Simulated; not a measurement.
# Molecular dynamics of Li₇Cu₄O₈

input.yaml

```yaml
accuracy: low
crystal:
  lattice:
    - [-6.56808, 0.0, 0.0]
    - [0.0, -5.795117, 0.0]
    - [-1.222677, 0.0, 5.205999]
  atoms:
    - { symbol: Li, position: [0.64980553, 0.21037835, 0.34036906] }
    - { symbol: Cu, position: [-0.00452037, 0.30938643, 0.00193871] }
    - { symbol: O, position: [0.41284912, 0.33414887, 0.20491787] }
    - { symbol: O, position: [0.63126094, 0.20770623, 0.72371039] }
    - { symbol: Li, position: [0.85405352, 0.00888066, 0.62512667] }
    - { symbol: Li, position: [0.22580401, 0.18906488, 0.44481632] }
    - { symbol: Cu, position: [0.50498445, -0.02801783, -0.03192511] }
    - { symbol: O, position: [0.87805827, 0.04627677, 0.20765803] }
    - { symbol: O, position: [0.10837545, 0.01587272, 0.75998809] }
    - { symbol: Li, position: [0.35074912, 0.70528499, 0.68732079] }
    - { symbol: Li, position: [0.6947137, 0.76547124, 0.32882786] }
    - { symbol: Cu, position: [0.03854966, 0.78683275, 0.00065954] }
    - { symbol: O, position: [0.40630437, 0.74913378, 0.27525645] }
    - { symbol: O, position: [0.63322797, 0.71142266, 0.66941586] }
    - { symbol: Li, position: [0.82766519, 0.51172941, 0.56698657] }
    - { symbol: Li, position: [0.18991376, 0.56627421, 0.3044743] }
    - { symbol: Cu, position: [0.48079233, 0.5275478, -0.06514897] }
    - { symbol: O, position: [0.91718404, 0.54608924, 0.21672262] }
    - { symbol: O, position: [0.0950874, 0.51447232, 0.75175336] }
basis:
  ecutwfc: 420.0
kpoints:
  mp_grid: { grid: [2, 2, 2] }
hamiltonian:
  xc: pbe
scf:
  occupations: { method: fermi_dirac, width: 0.05 }
  lower_state_search: "off"
md:
  timestep: 1
  n_steps: 150
  ensemble: nve
  temperature: 2400.0
  initial_velocities: maxwell_boltzmann
  seed: 419387
```

Command:

```bash
$ dft run input.yaml --threads 1 --pin off --max-ram 3072MiB --backend cpu --events-out ev --progress --plain --runs-dir out
```

It goes on from the last frame of an earlier run, with new velocities.

Output, in part (step lines):

```
md step     0: t =     0.00 fs  T =  2400.0 K  F+E_penalty+E_count = -32473.44624498 eV  E_kin = 5.584032 eV  conserved = -32467.86221302 eV  (16 SCF iters)
md step     1: t =     1.00 fs  T =  2457.6 K  F+E_penalty+E_count = -32473.58055213 eV  E_kin = 5.718160 eV  conserved = -32467.86239179 eV  (15 SCF iters)
md step     2: t =     2.00 fs  T =  2505.8 K  F+E_penalty+E_count = -32473.69263917 eV  E_kin = 5.830128 eV  conserved = -32467.86251161 eV  (15 SCF iters)
md step     3: t =     3.00 fs  T =  2543.5 K  F+E_penalty+E_count = -32473.78040683 eV  E_kin = 5.917838 eV  conserved = -32467.86256864 eV  (15 SCF iters)
md step     4: t =     4.00 fs  T =  2570.3 K  F+E_penalty+E_count = -32473.84284438 eV  E_kin = 5.980285 eV  conserved = -32467.86255977 eV  (15 SCF iters)
md step     5: t =     5.00 fs  T =  2586.4 K  F+E_penalty+E_count = -32473.88010688 eV  E_kin = 6.017633 eV  conserved = -32467.86247419 eV  (7 SCF iters)
md step     6: t =     6.00 fs  T =  2592.2 K  F+E_penalty+E_count = -32473.89363540 eV  E_kin = 6.031333 eV  conserved = -32467.86230245 eV  (7 SCF iters)
md step     7: t =     7.00 fs  T =  2589.2 K  F+E_penalty+E_count = -32473.88624921 eV  E_kin = 6.024206 eV  conserved = -32467.86204354 eV  (5 SCF iters)
[... lines left out ...]
md step   150: t =   150.00 fs  T =  1974.9 K  F+E_penalty+E_count = -32472.45608506 eV  E_kin = 4.594964 eV  conserved = -32467.86112072 eV  (14 SCF iters)
```

The steps, from the saved trajectory:

```csv
time (fs),T (K),potential energy less start (eV),conserved less start (meV/atom)
0.0,2400,0.000,0.00
5.0,2586,-0.434,-0.01
10.0,2546,-0.339,0.07
15.0,2485,-0.195,0.08
20.0,2446,-0.105,0.06
25.0,2352,0.113,0.13
30.0,2326,0.175,0.12
35.0,2308,0.215,0.02
40.0,2067,0.775,0.04
45.0,1724,1.575,0.12
50.0,1545,1.992,0.14
55.0,1601,1.860,0.09
60.0,1708,1.609,-0.01
65.0,1638,1.775,0.15
70.0,1690,1.655,0.09
75.0,1757,1.498,0.03
80.0,1683,1.671,0.11
85.0,1651,1.743,0.09
90.0,1687,1.662,0.12
95.0,1820,1.350,0.08
100.0,1924,1.106,-0.01
105.0,1799,1.400,0.11
110.0,1724,1.576,0.14
115.0,1811,1.372,0.09
120.0,1897,1.172,0.08
125.0,1928,1.100,0.09
130.0,1943,1.066,0.12
135.0,1990,0.954,0.05
140.0,1941,1.070,0.09
145.0,1907,1.149,0.14
150.0,1975,0.990,0.06
```

All steps were run. The conserved energy stayed within 0.17 meV per atom of its start (net change 0.057 meV per atom), so the integration is sound. A run of 0.15 ps of so small a system gives no equilibrium averages. Limits of this set-up: coarse k mesh, odd electron count without spin, low accuracy level.

Mean squared displacements from the first frame to the last, about the centre of mass: Li 2.55 Å², Cu 0.23 Å², O 0.34 Å².

Last frame:

```xyz
19
Lattice="-6.5681 0.0000 0.0000 0.0000 -5.7951 0.0000 -1.2227 0.0000 5.2060" Properties=species:S:1:pos:R:3
Li -4.838 -0.329 1.823
Cu -0.022 -1.480 0.142
O -3.043 -1.553 1.318
O -4.883 -1.735 3.735
Li -6.212 0.399 3.910
Li -3.833 -2.701 2.825
Cu -2.976 -0.460 -0.389
O -6.714 0.060 1.304
O -1.350 0.131 3.902
Li -2.990 -5.807 2.268
Li -5.349 -3.814 2.172
Cu -0.306 -4.077 -0.123
O -3.218 -4.581 0.961
O -4.364 -4.693 3.446
Li -7.215 -1.524 2.510
Li -1.443 -4.062 2.448
Cu -3.013 -3.148 -0.236
O -6.545 -2.952 1.465
O -1.134 -2.807 3.812
```

Time of the run: 17 min on 1 thread of Arm Neoverse V1, on a shared host, peak memory 0.58 GiB.
